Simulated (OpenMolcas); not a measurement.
# Fe³⁺ among point charges: CASSCF and CASPT2 levels and susceptibility, part 2 of 2

How does a field of 8 point charges split the states of Fe³⁺, and what χT follows?

OpenMolcas 26.06; ANO-RCC-VDZP, DKH2, active space 5 electrons in 5 orbitals (3d), orbitals: per spin and parity. Surroundings: 8 point charges of -1.6 e arranged as a cube (Oh), 1.83 Å from the ion. Earlier steps stand in the parts before.

## Step 7: CASPT2: IPEA 0.25, imaginary shift 0.1 (closed shells correlated: 3s 3p)

a.inp

```
>>> COPY JOB001 $Project.JobIph
&CASPT2
Multistate=1 1
Frozen=2 3
IPEA=0.25
Imaginary=0.1
MaxIter=60
WThr=0.0 0.3 0.05
PrWF=0.5
NoMix
>>> COPY JOB002 $Project.JobIph
&CASPT2
Multistate=24 1 2 3 4 5 6 7 8 9 10 11 12 13 14 15 16 17 18 19 20 21 22
23 24
NoMult
Frozen=2 3
IPEA=0.25
Imaginary=0.1
MaxIter=60
WThr=0.0 0.3 0.05
PrWF=0.5
NoMix
>>> COPY JOB003 $Project.JobIph
&CASPT2
Multistate=75 1 2 3 4 5 6 7 8 9 10 11 12 13 14 15 16 17 18 19 20 21 22
23 24 25 26 27 28 29 30 31 32 33 34 35 36 37 38 39 40 41 42 43 44 45 46
47 48 49 50 51 52 53 54 55 56 57 58 59 60 61 62 63 64 65 66 67 68 69 70
71 72 73 74 75
NoMult
Frozen=2 3
IPEA=0.25
Imaginary=0.1
MaxIter=60
WThr=0.0 0.3 0.05
PrWF=0.5
NoMix
```

Launch:

```sh
OMP_NUM_THREADS=1 MOLCAS_MEM=1689 MOLCAS_PROJECT=a pymolcas a.inp > a.log
```

Log:

```text
Orbital specifications:
      -----------------------

      Symmetry species                           1   2
                                                ag  au
      Frozen orbitals                            2   3
      Inactive orbitals                          1   3
      Active orbitals                            5   0
      Secondary orbitals                         7  13
      Deleted orbitals                           0   0
      Number of basis functions                 15  19
Type of calculation                        SS-CASPT2
      Fock operator                              state-specific
      IPEA shift                                 0.25
      Real shift                                 0.00
      Imaginary shift                            0.10
      The input orbitals will be transformed to quasi-canonical
Reference energy:       -1280.5857265540
      E2 (Non-variational):      -0.2661823528
      Shift correction:          -0.0000808220
      E2 (Variational):          -0.2662631748
      Total energy:           -1280.8519897288
      Residual norm:              0.0000000763
      Reference weight:           0.95994
      Contributions to the CASPT2 correlation energy
      Active & Virtual Only:         -0.0532593891
      One Inactive Excited:          -0.1367117893
      Two Inactive Excited:          -0.0762111744
::    CASPT2 Root  1     Total energy:  -1280.85198973
Orbital specifications:
      -----------------------

      Symmetry species                           1   2
                                                ag  au
      Frozen orbitals                            2   3
      Inactive orbitals                          1   3
      Active orbitals                            5   0
      Secondary orbitals                         7  13
      Deleted orbitals                           0   0
      Number of basis functions                 15  19
Type of calculation                        SS-CASPT2
      Fock operator                              state-specific
      IPEA shift                                 0.25
      Real shift                                 0.00
      Imaginary shift                            0.10
      The input orbitals will be transformed to quasi-canonical
Reference energy:       -1280.4244685844
      E2 (Non-variational):      -0.2788923705
      Shift correction:          -0.0000945891
      E2 (Variational):          -0.2789869596
      Total energy:           -1280.7034555440
      Residual norm:              0.0000007701
      Reference weight:           0.95697
      Contributions to the CASPT2 correlation energy
      Active & Virtual Only:         -0.0588773518
      One Inactive Excited:          -0.1416936379
      Two Inactive Excited:          -0.0783213807
Reference energy:       -1280.4244685844
      E2 (Non-variational):      -0.2801159052
      Shift correction:          -0.0000968022
      E2 (Variational):          -0.2802127074
      Total energy:           -1280.7046812918
      Residual norm:              0.0000006749
      Reference weight:           0.95649
      Contributions to the CASPT2 correlation energy
      Active & Virtual Only:         -0.0594170713
      One Inactive Excited:          -0.1421649510
      Two Inactive Excited:          -0.0785338829
::    CASPT2 Root  1     Total energy:  -1280.70345554
::    CASPT2 Root  2     Total energy:  -1280.70468129
::    CASPT2 Root  3     Total energy:  -1280.70469438
::    CASPT2 Root  4     Total energy:  -1280.69498825
::    CASPT2 Root  5     Total energy:  -1280.69590587
::    CASPT2 Root  6     Total energy:  -1280.69592290
::    CASPT2 Root  7     Total energy:  -1280.69588647
::    CASPT2 Root  8     Total energy:  -1280.69508734
::    CASPT2 Root  9     Total energy:  -1280.69503763
::    CASPT2 Root 10     Total energy:  -1280.66539086
::    CASPT2 Root 11     Total energy:  -1280.66590896
::    CASPT2 Root 12     Total energy:  -1280.66582156
::    CASPT2 Root 13     Total energy:  -1280.66565106
::    CASPT2 Root 14     Total energy:  -1280.66564252
::    CASPT2 Root 15     Total energy:  -1280.66573487
::    CASPT2 Root 16     Total energy:  -1280.66435709
::    CASPT2 Root 17     Total energy:  -1280.66437616
::    CASPT2 Root 18     Total energy:  -1280.60118495
::    CASPT2 Root 19     Total energy:  -1280.59266181
::    CASPT2 Root 20     Total energy:  -1280.59231418
::    CASPT2 Root 21     Total energy:  -1280.59212369
::    CASPT2 Root 22     Total energy:  -1280.58968943
::    CASPT2 Root 23     Total energy:  -1280.58972166
::    CASPT2 Root 24     Total energy:  -1280.58968340
Orbital specifications:
      -----------------------

      Symmetry species                           1   2
                                                ag  au
      Frozen orbitals                            2   3
      Inactive orbitals                          1   3
      Active orbitals                            5   0
      Secondary orbitals                         7  13
      Deleted orbitals                           0   0
      Number of basis functions                 15  19
Type of calculation                        SS-CASPT2
      Fock operator                              state-specific
      IPEA shift                                 0.25
      Real shift                                 0.00
      Imaginary shift                            0.10
      The input orbitals will be transformed to quasi-canonical
Reference energy:       -1280.3550394029
      E2 (Non-variational):      -0.2800763779
      Shift correction:          -0.0001025625
      E2 (Variational):          -0.2801789404
      Total energy:           -1280.6352183434
      Residual norm:              0.0000006157
      Reference weight:           0.95625
      Contributions to the CASPT2 correlation energy
      Active & Virtual Only:         -0.0580970753
      One Inactive Excited:          -0.1494023279
      Two Inactive Excited:          -0.0725769747
Reference energy:       -1280.3550394029
      E2 (Non-variational):      -0.2799055227
      Shift correction:          -0.0001021502
      E2 (Variational):          -0.2800076729
      Total energy:           -1280.6350470758
      Residual norm:              0.0000006027
      Reference weight:           0.95633
      Contributions to the CASPT2 correlation energy
      Active & Virtual Only:         -0.0580244669
      One Inactive Excited:          -0.1493415211
      Two Inactive Excited:          -0.0725395347
::    CASPT2 Root  1     Total energy:  -1280.63521834
::    CASPT2 Root  2     Total energy:  -1280.63504708
::    CASPT2 Root  3     Total energy:  -1280.63519534
::    CASPT2 Root  4     Total energy:  -1280.62938026
::    CASPT2 Root  5     Total energy:  -1280.62938020
::    CASPT2 Root  6     Total energy:  -1280.62921927
::    CASPT2 Root  7     Total energy:  -1280.63010644
::    CASPT2 Root  8     Total energy:  -1280.62621932
::    CASPT2 Root  9     Total energy:  -1280.62620290
::    CASPT2 Root 10     Total energy:  -1280.62677325
::    CASPT2 Root 11     Total energy:  -1280.62320882
::    CASPT2 Root 12     Total energy:  -1280.62340684
::    CASPT2 Root 13     Total energy:  -1280.62333696
::    CASPT2 Root 14     Total energy:  -1280.61897651
::    CASPT2 Root 15     Total energy:  -1280.61898520
::    CASPT2 Root 16     Total energy:  -1280.61923716
::    CASPT2 Root 17     Total energy:  -1280.61169951
::    CASPT2 Root 18     Total energy:  -1280.61170107
::    CASPT2 Root 19     Total energy:  -1280.60286108
::    CASPT2 Root 20     Total energy:  -1280.60284550
::    CASPT2 Root 21     Total energy:  -1280.60285719
::    CASPT2 Root 22     Total energy:  -1280.59412445
::    CASPT2 Root 23     Total energy:  -1280.59355963
::    CASPT2 Root 24     Total energy:  -1280.59355339
::    CASPT2 Root 25     Total energy:  -1280.59335946
::    CASPT2 Root 26     Total energy:  -1280.58085411
::    CASPT2 Root 27     Total energy:  -1280.58085341
::    CASPT2 Root 28     Total energy:  -1280.58086624
::    CASPT2 Root 29     Total energy:  -1280.57807309
::    CASPT2 Root 30     Total energy:  -1280.57807702
```

This run: 6 s of run time, 1 thread of Arm Neoverse V2, shared host.

SS-CASPT2: lowest energy less the reference's lowest, -0.2663 hartree; reference weights 0.947 to 0.960.

Spin-free states, with their symmetry labels:

```
state  degeneracy  E (cm-1)  free-ion L (%)
  6A1           1         0         S (100)
  4T1           3     32419          G (81)
  4T2           3     34257          G (98)
   4E           2     34442         G (100)
  4A1           1     34458         G (100)
  4T1           3     40884          P (82)
  4T2           3     40891          D (97)
   4E           2     41179         D (100)
  2T2           3     47590          I (79)
  2A2           1     48698          I (88)
  2T1           3     48869          I (91)
  2T2           3     49512          I (93)
   2E           2     50176          I (98)
  2A1           1     50212         I (100)
  2T2           3     51121          D (58)
   2E           2     52737          D (86)
  2T1           3     54679          F (86)
  4A2           1     55045         F (100)
  2A2           1     56595          F (88)
  2T2           3     56734          F (45)
  4T1           3     56981         F (100)
  4T2           3     57566          F (96)
  2T1           3     59507          H (86)
   2E           2     60117          H (51)
```

With spin-orbit coupling:

| E (cm-1) | Degeneracy | Label | 2S+1 | g |
| --- | --- | --- | --- | --- |
| 0 | 6 |  | 6 |  |
| 32370 | 2 | Γ6 | 4 | 2.91 2.91 2.91 |
| 32380 | 4 | Γ8 | 4 |  |
| 32430 | 2 | Γ7 | 4 | 2.42 2.42 2.42 |
| 32440 | 4 | Γ8 | 4 |  |
| 34200 | 2 | Γ6 | 4 | 2.94 2.94 2.94 |
| 34210 | 4 | Γ8 | 4 |  |
| 34270 | 4 | Γ8 | 4 |  |
| 34310 | 2 | Γ7 | 4 | 0.93 0.93 0.93 |
| 34440 | 2 | Γ7 | 4 | 1.22 1.22 1.22 |
| 34440 | 4 | Γ8 | 4 |  |
| 34450 | 2 | Γ6 | 4 | 2.66 2.66 2.66 |
| 34460 | 4 | Γ8 | 4 |  |
| 40220 | 4 | Γ8 | 4 |  |
| 40260 | 2 | Γ7 | 4 | 1.69 1.69 1.69 |
| 40350 | 4 | Γ8 | 4 |  |
| 40620 | 2 | Γ6 | 4 | 1.54 1.54 1.54 |
| 40760 | 2 | Γ7 | 4 | 3.57 3.57 3.57 |
| 41010 | 4 | Γ8 | 4 |  |
| 41170 | 2 | Γ6 | 4 | 2.85 2.85 2.85 |
| 41320 | 2 | Γ6 | 4 | 0.65 0.65 0.65 |
| 41560 | 4 | Γ8 | 4 |  |
| 41610 | 4 | Γ8 | 4 |  |
| 41680 | 2 | Γ7 | 4 | 2.50 2.50 2.50 |

Powder χT (cm³ K/mol): 4.39 at 2 K, 4.39 at 5 K, 4.39 at 10 K, 4.39 at 20 K, 4.39 at 50 K, 4.39 at 100 K, 4.39 at 150 K, 4.39 at 200 K, 4.39 at 250 K, 4.39 at 300 K.

A ligand-field fit to the states below 45000 cm-1 gives 10Dq = -3255 cm-1, B = 1061 cm-1 and C = 4607 cm-1 (C/B = 4.34), with a deviation of 346 cm-1.

## Step 8: The methods side by side

A. CASSCF
B. SS-CASPT2, IPEA 0.25, imaginary shift 0.1 (closed shells correlated: 3s 3p)

```
method  ground state  first gap with spin-orbit (cm-1)  χT at 300 K
     A           6A1                           35342.6         4.39
     B           6A1                           32369.4         4.39
```

## Step 9: Results

What follows sums up all 2 parts.

```
                 quantity                                                                        value
                   method  SS-CASPT2, IPEA 0.25, imaginary shift 0.1 (closed shells correlated: 3s 3p)
   spin-free ground state                                              6A1, 1-fold in its orbital part
             lowest level                                                                       6-fold
               next level                                                                 32369.4 cm⁻¹
              χT at 300 K                                                               4.39 cm³ K/mol
effective moment at 300 K                                                                      5.92 μB
```

Cost by method:

```
                                              method  time of its own steps  time with the reference
                                           A. CASSCF                   20 s                     20 s
B. SS-CASPT2, IPEA 0.25, imaginary shift 0.1, +3s 3p                    6 s                     26 s
```

Times are of one thread on a shared host.

In words: The spin-free ground state (6A1) comes to 100 % from free-ion S terms and keeps the highest spin of the shell. χT at 300 K is 4.39, against 4.39 cm³ K/mol for the spin alone, as a half-filled shell (L = 0) has no orbital moment. An active space of the d shell alone favours high spin; real ions in strong fields can be low spin. A ligand-field fit to the states below 45000 cm-1 gives 10Dq = -3255 cm-1, B = 1061 cm-1 and C = 4607 cm-1 (C/B = 4.34), with a deviation of 346 cm-1. CASPT2 does not keep the components of a term degenerate, and the means are used. The field of point charges can differ much from that of real complexes. With metal d orbitals alone active, the gaps between spin states are rough; where two lie within a few thousand cm-1, their order is open. Point charges carry no covalency, so the field is a model and not that of real ligands.
